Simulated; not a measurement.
# GeN₂H (doublet): one geometry, many settings at a displaced geometry (v1)

Aim: run GeN₂H (doublet) at one geometry under a spread of methods and options, and see what each costs and gives.

The runs use an electronic-structure code, Gaussian basis; the settings change from run to run.

21 further runs of the same task are left out: 1 for a known fault of the program, 10 that didn't finish, 10 set aside as unsound or not needed.

## 1. The geometry

The geometry is a PBE0/def2-TZVP stationary point (not a proven minimum) with its atoms shifted at random (size 0.040 Å). No spin-orbit coupling is included. The filled d shell of Ge may be among the frozen orbitals whatever the setting's name suggests; the logs give the count.

4 atoms, charge 0, spin multiplicity 2.

Atoms are counted from 1 here; the program's logs count them from 0.

Bond lengths: N1–Ge2 1.721 Å, Ge2–N3 1.728 Å, N3–H4 0.957 Å. Angles: N1–Ge2–N3 170.4°, Ge2–N3–H4 115.1°.

## 2. NEVPT2(3,2)/6-31G

Contents of in.yaml:

```yaml
crystal:
  periodic: [false, false, false]
  atoms:
    - {symbol: N, position_ang: [-0.005347, -0.066846, 1.740022]}
    - {symbol: Ge, position_ang: [-0.006180, 0.032864, 0.021959]}
    - {symbol: N, position_ang: [0.041784, -0.151037, -1.695961]}
    - {symbol: H, position_ang: [-0.060993, 0.659355, -2.194805]}
basis:
  gaussian: {orbitals: 6-31G}
magnetization: {spin_polarized: false, initial_magnetization: 1}
correlation: {method: sc_nevpt2, electrons: valence, active_space: {window: {electrons: 3, orbitals: 2}, states: [{multiplicity: 2, weights: [1, 1]}]}}
accuracy: high
output: {forces: true}
```

Launch:

```bash
$ dft run in.yaml --threads 1 --pin off --events-out ev --progress --plain --max-ram 2393MiB
```

What it wrote (excerpt; [...] marks lines left out):

```text
Functional definition: HF
  name "HF"
  cite "Fock, Z. Phys. 61, 126 (1930) doi:10.1007/BF01340294"
  parent pbe
[...]
964 factors; integrals over basis functions are off by at most 4.7e-9 eV
[...]
mean field -59436.92751876 eV, -2184.2667985181 hartree, gradient 2.7e-8 eV, S^2 0.750000; 8 other end points of the search recorded, 0 dependent functions left out
reference -59436.92751876 eV, -2184.2667985181 hartree; 24, 23 occupied and 25, 26 virtual orbitals, 964 factors
state -59436.84877142 eV, -2184.2639046067 hartree
state -59436.61334050 eV, -2184.2552526799 hartree
state -59436.84877142 eV, -2184.2639046067 hartree; corrected -59448.77443424 eV, -2184.7021646319 hartree
state -59436.61334050 eV, -2184.2552526799 hartree; corrected -59448.40705853 eV, -2184.6886638233 hartree
[...]
WARN: the results are in doubt because close orbitals or states may skew the forces
Total energy: -59448.59074639 eV, -2184.6954142276 hartree
Atom 0 at    -0.005347    -0.066846     1.740022 Å, force     0.021690    -0.287827     1.892647 eV/Å
Atom 1 at    -0.006180     0.032864     0.021959 Å, force     0.024716     0.016836    -2.446803 eV/Å
Atom 2 at     0.041784    -0.151037    -1.695961 Å, force     0.339646    -2.835153     3.292214 eV/Å
Atom 3 at    -0.060993     0.659355    -2.194805 Å, force    -0.386052     3.106143    -2.738058 eV/Å
Dipole moment:    -0.048756     0.367984    -0.374232 e Å
In doubt: close orbitals or states may skew the forces
```

Wall time 6 s (1 thread of Arm Neoverse V2, shared host).

From the report: 2 determinants; active occupations (of the averaged states) 1.50, 1.50. Mind the lines of doubt at the end of the log.

## 3. MRCISD+Q(1,5)/STO-3G

Contents of in.yaml:

```yaml
crystal:
  periodic: [false, false, false]
  atoms:
    - {symbol: N, position_ang: [-0.005347, -0.066846, 1.740022]}
    - {symbol: Ge, position_ang: [-0.006180, 0.032864, 0.021959]}
    - {symbol: N, position_ang: [0.041784, -0.151037, -1.695961]}
    - {symbol: H, position_ang: [-0.060993, 0.659355, -2.194805]}
basis:
  gaussian: {orbitals: STO-3G, fitting: {mean_field: def2-universal-jkfit}}
magnetization: {spin_polarized: false, initial_magnetization: 1}
correlation: {method: fic_mrcisd_q, electrons: outside_noble_gas, active_space: {window: {electrons: 1, orbitals: 5}}}
```

Same command.

What it wrote (excerpt; [...] marks lines left out):

```text
Functional definition: HF
  name "HF"
  cite "Fock, Z. Phys. 61, 126 (1930) doi:10.1007/BF01340294"
  parent pbe
[...]
438 factors; integrals over basis functions are off by at most 1.6e-2 eV
[...]
mean field -58765.91316396 eV, -2159.6074758091 hartree, gradient 6.4e-7 eV, S^2 0.750000; 8 other end points of the search recorded, 0 dependent functions left out
reference -58765.91316396 eV, -2159.6074758091 hartree; 24, 23 occupied and 5, 6 virtual orbitals, 438 factors
state -58765.91316396 eV, -2159.6074758091 hartree
contracted CI cycle   1: correlation 0.00000000 eV, 0.0000000000 hartree, residual 1.44e1 eV
contracted CI cycle   2: correlation -4.42973188 eV, -0.1627896439 hartree, residual 4.42e0 eV
contracted CI cycle   3: correlation -5.13739701 eV, -0.1887958578 hartree, residual 1.92e0 eV
contracted CI cycle   4: correlation -5.26677318 eV, -0.1935503443 hartree, residual 8.22e-1 eV
[...]
contracted CI cycle   8: correlation -5.64726885 eV, -0.2075333025 hartree, residual 3.81e-2 eV
contracted CI cycle   9: correlation -5.64730630 eV, -0.2075346785 hartree, residual 1.50e-2 eV
contracted CI cycle  10: correlation -5.64731293 eV, -0.2075349223 hartree, residual 6.02e-3 eV
contracted CI cycle  11: correlation -5.64731405 eV, -0.2075349634 hartree, residual 2.62e-3 eV
contracted CI cycle  12: correlation -5.64731427 eV, -0.2075349717 hartree, residual 1.30e-3 eV
contracted CI cycle  13: correlation -5.64731433 eV, -0.2075349736 hartree, residual 6.26e-4 eV
contracted CI cycle  14: correlation -5.64731434 eV, -0.2075349740 hartree, residual 2.91e-4 eV
state -58765.48183262 eV, -2159.5916246746 hartree; corrected -58772.32581776 eV, -2159.8431364892 hartree
state -58765.91316396 eV, -2159.6074758091 hartree; corrected -58772.41587712 eV, -2159.8464461100 hartree
WARN: 4 active orbitals are nearly empty or full. The corrections depend on them more than the energy does, and are more stable in an active space without them
Total energy: -58772.41587712 eV, -2159.8464461100 hartree
```

Wall time 4.6 s (1 thread of Arm Neoverse V2, shared host).

From the report: 5 determinants; active occupations 1.00, 0.00, 0.00, 0.00, 0.00. 

## 4. CCSDT on ROHF/STO-3G

Contents of in.yaml:

```yaml
crystal:
  periodic: [false, false, false]
  atoms:
    - {symbol: N, position_ang: [-0.005347, -0.066846, 1.740022]}
    - {symbol: Ge, position_ang: [-0.006180, 0.032864, 0.021959]}
    - {symbol: N, position_ang: [0.041784, -0.151037, -1.695961]}
    - {symbol: H, position_ang: [-0.060993, 0.659355, -2.194805]}
basis:
  gaussian: {orbitals: STO-3G}
magnetization: {spin_polarized: false, initial_magnetization: 1}
correlation: {method: ccsdt, electrons: outside_noble_gas}
scf: {lower_state_search: full}
```

Launched as before.

What it wrote (excerpt; [...] marks lines left out):

```text
Functional definition: HF
  name "HF"
  cite "Fock, Z. Phys. 61, 126 (1930) doi:10.1007/BF01340294"
  parent pbe
[...]
418 factors; integrals over basis functions are off by at most 3.5e-8 eV
[...]
mean field -58765.89254077 eV, -2159.6067179205 hartree, gradient 2.6e-6 eV, S^2 0.750000; 17 other end points of the search recorded, 0 dependent functions left out
[...]
determinant -58765.89254077 eV, -2159.6067179205 hartree, with singles and doubles -58772.10814824 eV, -2159.8351372821 hartree
determinant -58765.46121685 eV, -2159.5908670590 hartree, with singles and doubles -58772.12569879 eV, -2159.8357822529 hartree
determinant -58765.27528354 eV, -2159.5840341358 hartree, with singles and doubles -58770.73336273 eV, -2159.7846148465 hartree
determinant -58765.15878815 eV, -2159.5797530092 hartree, with singles and doubles -58772.13430624 eV, -2159.8360985709 hartree
[...]
determinant -58765.89254077 eV, -2159.6067179205 hartree, with singles and doubles -58772.20330455 eV, -2159.8386342121 hartree
determinant -58765.46121685 eV, -2159.5908670590 hartree, with singles and doubles -58772.22311582 eV, -2159.8393622627 hartree
determinant -58765.15878815 eV, -2159.5797530092 hartree, with singles and doubles -58772.16918594 eV, -2159.8373803761 hartree
[...]
unrestricted determinant -58768.15074692 eV, -2159.6897054662 hartree, S^2 2.0880
16 core orbitals not correlated, not the lowest: weight in the atoms' cores, before any rotation towards them, 0.878 or more for the frozen orbitals, at most 0.036 for the correlated occupied ones
reference -58765.15878815 eV, -2159.5797530092 hartree; 8, 7 occupied and 5, 6 virtual orbitals, 418 factors
second order -6.47071588 eV of doubles, -0.46690964 eV of singles
cycle   1  -5.86304688 eV  change    3.1e-2 eV  update   1.9e-1
[...]
cycle  31  -7.42261247 eV  change    5.6e-7 eV  update   3.1e-7
WARN: these amplitudes may be one of several solutions (largest doubles amplitude 0.18, level shift 2.99 eV)
Total energy: -58772.58140061 eV, -2159.8525289861 hartree
```

Wall time 5.5 s (1 thread of Arm Neoverse V2, shared host).

From the report: correlation -7.4226 eV; T1 0.064; largest double amplitude 0.18. The report flags that the cluster equations may have other roots.

## 5. CCSD(T) on UHF/cc-pVDZ

in.yaml, as its differences from that of step 4:

```diff
@@ -8,5 +8,5 @@
 basis:
-  gaussian: {orbitals: STO-3G}
-magnetization: {spin_polarized: false, initial_magnetization: 1}
-correlation: {method: ccsdt, electrons: outside_noble_gas}
+  gaussian: {orbitals: cc-pVDZ}
+magnetization: {spin_polarized: true, initial_magnetization: 1}
+correlation: {method: ccsd_t, electrons: outside_noble_gas}
 scf: {lower_state_search: full}
```

Launched as before.

What it wrote (excerpt; [...] marks lines left out):

```text
Functional definition: HF
  name "HF"
  cite "Fock, Z. Phys. 61, 126 (1930) doi:10.1007/BF01340294"
  parent pbe
[...]
645 factors; integrals over basis functions are off by at most 7.6e-4 eV
[...]
mean field -59447.51374171 eV, -2184.6558350359 hartree, gradient 2.6e-6 eV, S^2 1.727869; 23 other end points of the search recorded, 0 dependent functions left out
determinant -59447.51374171 eV, -2184.6558350359 hartree, with singles and doubles -59458.49720637 eV, -2185.0594699173 hartree
determinant -59446.86373183 eV, -2184.6319476132 hartree, with singles and doubles -59458.06294214 eV, -2185.0435110010 hartree
determinant -59446.63112036 eV, -2184.6233992993 hartree, with singles and doubles -59457.38142202 eV, -2185.0184655987 hartree
determinant -59445.48483654 eV, -2184.5812741461 hartree, with singles and doubles -59455.21091857 eV, -2184.9387010680 hartree
determinant -59444.55852305 eV, -2184.5472327530 hartree, with singles and doubles -59454.45443596 eV, -2184.9109008448 hartree
determinant -59447.51374171 eV, -2184.6558350359 hartree, with singles and doubles -59458.54656611 eV, -2185.0612838543 hartree
determinant -59446.86373183 eV, -2184.6319476132 hartree, with singles and doubles -59458.08566451 eV, -2185.0443460329 hartree
16 core orbitals not correlated: weight in the atoms' cores, before any rotation towards them, 0.989 or more for the frozen orbitals, at most 0.005 for the correlated occupied ones
reference -59447.51374171 eV, -2184.6558350359 hartree; 8, 7 occupied and 36, 37 virtual orbitals, 645 factors
second order -9.21974313 eV of doubles, -0.00000000 eV of singles
cycle   1  -11.03282025 eV  change    4.1e-6 eV  update   7.1e-6
perturbative correction -0.58078922 eV, -0.0213436103 hartree
WARN: the results are in doubt because among natural orbitals full CI differs from the method by -0.084 eV
Total energy: -59459.12735119 eV, -2185.0826273121 hartree
In doubt: among natural orbitals full CI differs from the method by -0.084 eV
```

Run time: 30 s. Hardware: 1 thread of Arm Neoverse V2, shared host.

From the report: ⟨S²⟩ of the determinant 1.728 (pure doublet: 0.75); correlation -11.6136 eV; T1 0.096; largest double amplitude 0.12. The determinant is far from a pure spin state, so its energy mixes those of several spin states (harmless only where they are near-degenerate, as at dissociation). Mind the lines of doubt at the end of the log.

## 6. CCSD on ROHF/cc-pVDZ

in.yaml, as its differences from that of step 5:

```diff
@@ -9,4 +9,5 @@
   gaussian: {orbitals: cc-pVDZ}
-magnetization: {spin_polarized: true, initial_magnetization: 1}
-correlation: {method: ccsd_t, electrons: outside_noble_gas}
-scf: {lower_state_search: full}
+magnetization: {spin_polarized: false, initial_magnetization: 1}
+correlation: {method: ccsd, electrons: outside_noble_gas}
+scf: {omitted_lower_state_checks: [cluster_reference]}
+output: {forces: true}
```

Launched as before.

What it wrote (excerpt; [...] marks lines left out):

```text
Functional definition: HF
  name "HF"
  cite "Fock, Z. Phys. 61, 126 (1930) doi:10.1007/BF01340294"
  parent pbe
[...]
645 factors; integrals over basis functions are off by at most 7.6e-4 eV
[...]
mean field -59446.99099606 eV, -2184.6366244874 hartree, gradient 4.5e-6 eV, S^2 0.750000; 6 other end points of the search recorded, 0 dependent functions left out
16 core orbitals not correlated: weight in the atoms' cores, before any rotation towards them, 0.993 or more for the frozen orbitals, at most 0.004 for the correlated occupied ones
reference -59446.99099606 eV, -2184.6366244874 hartree; 8, 7 occupied and 36, 37 virtual orbitals, 645 factors
second order -10.96000069 eV of doubles, -0.06585825 eV of singles
cycle   1  -10.75082562 eV  change    2.8e-1 eV  update   1.7e-1
[...]
cycle  29  -11.53908894 eV  change    8.0e-8 eV  update   1.1e-7
WARN: the results are in doubt because among natural orbitals full CI differs from the method by -0.229 eV
[...]
Total energy: -59458.53008499 eV, -2185.0606781843 hartree
Atom 0 at    -0.005347    -0.066846     1.740022 Å, force     0.000550    -0.067718     0.591325 eV/Å
Atom 1 at    -0.006180     0.032864     0.021959 Å, force     0.000486     0.143985    -1.157144 eV/Å
Atom 2 at     0.041784    -0.151037    -1.695961 Å, force     0.444210    -3.549555     2.484566 eV/Å
Atom 3 at    -0.060993     0.659355    -2.194805 Å, force    -0.445246     3.473289    -1.918748 eV/Å
Dipole moment:    -0.040381     0.305061    -0.330813 e Å
In doubt: among natural orbitals full CI differs from the method by -0.229 eV
Checks for a lower state left out: cluster_reference
```

It took 11 s on 1 thread of Arm Neoverse V2, shared host.

From the report: correlation -11.5391 eV; T1 0.056; largest double amplitude 0.11. The program marks this result as in doubt; its last lines say why.

(Continued in part 2 of 2.)
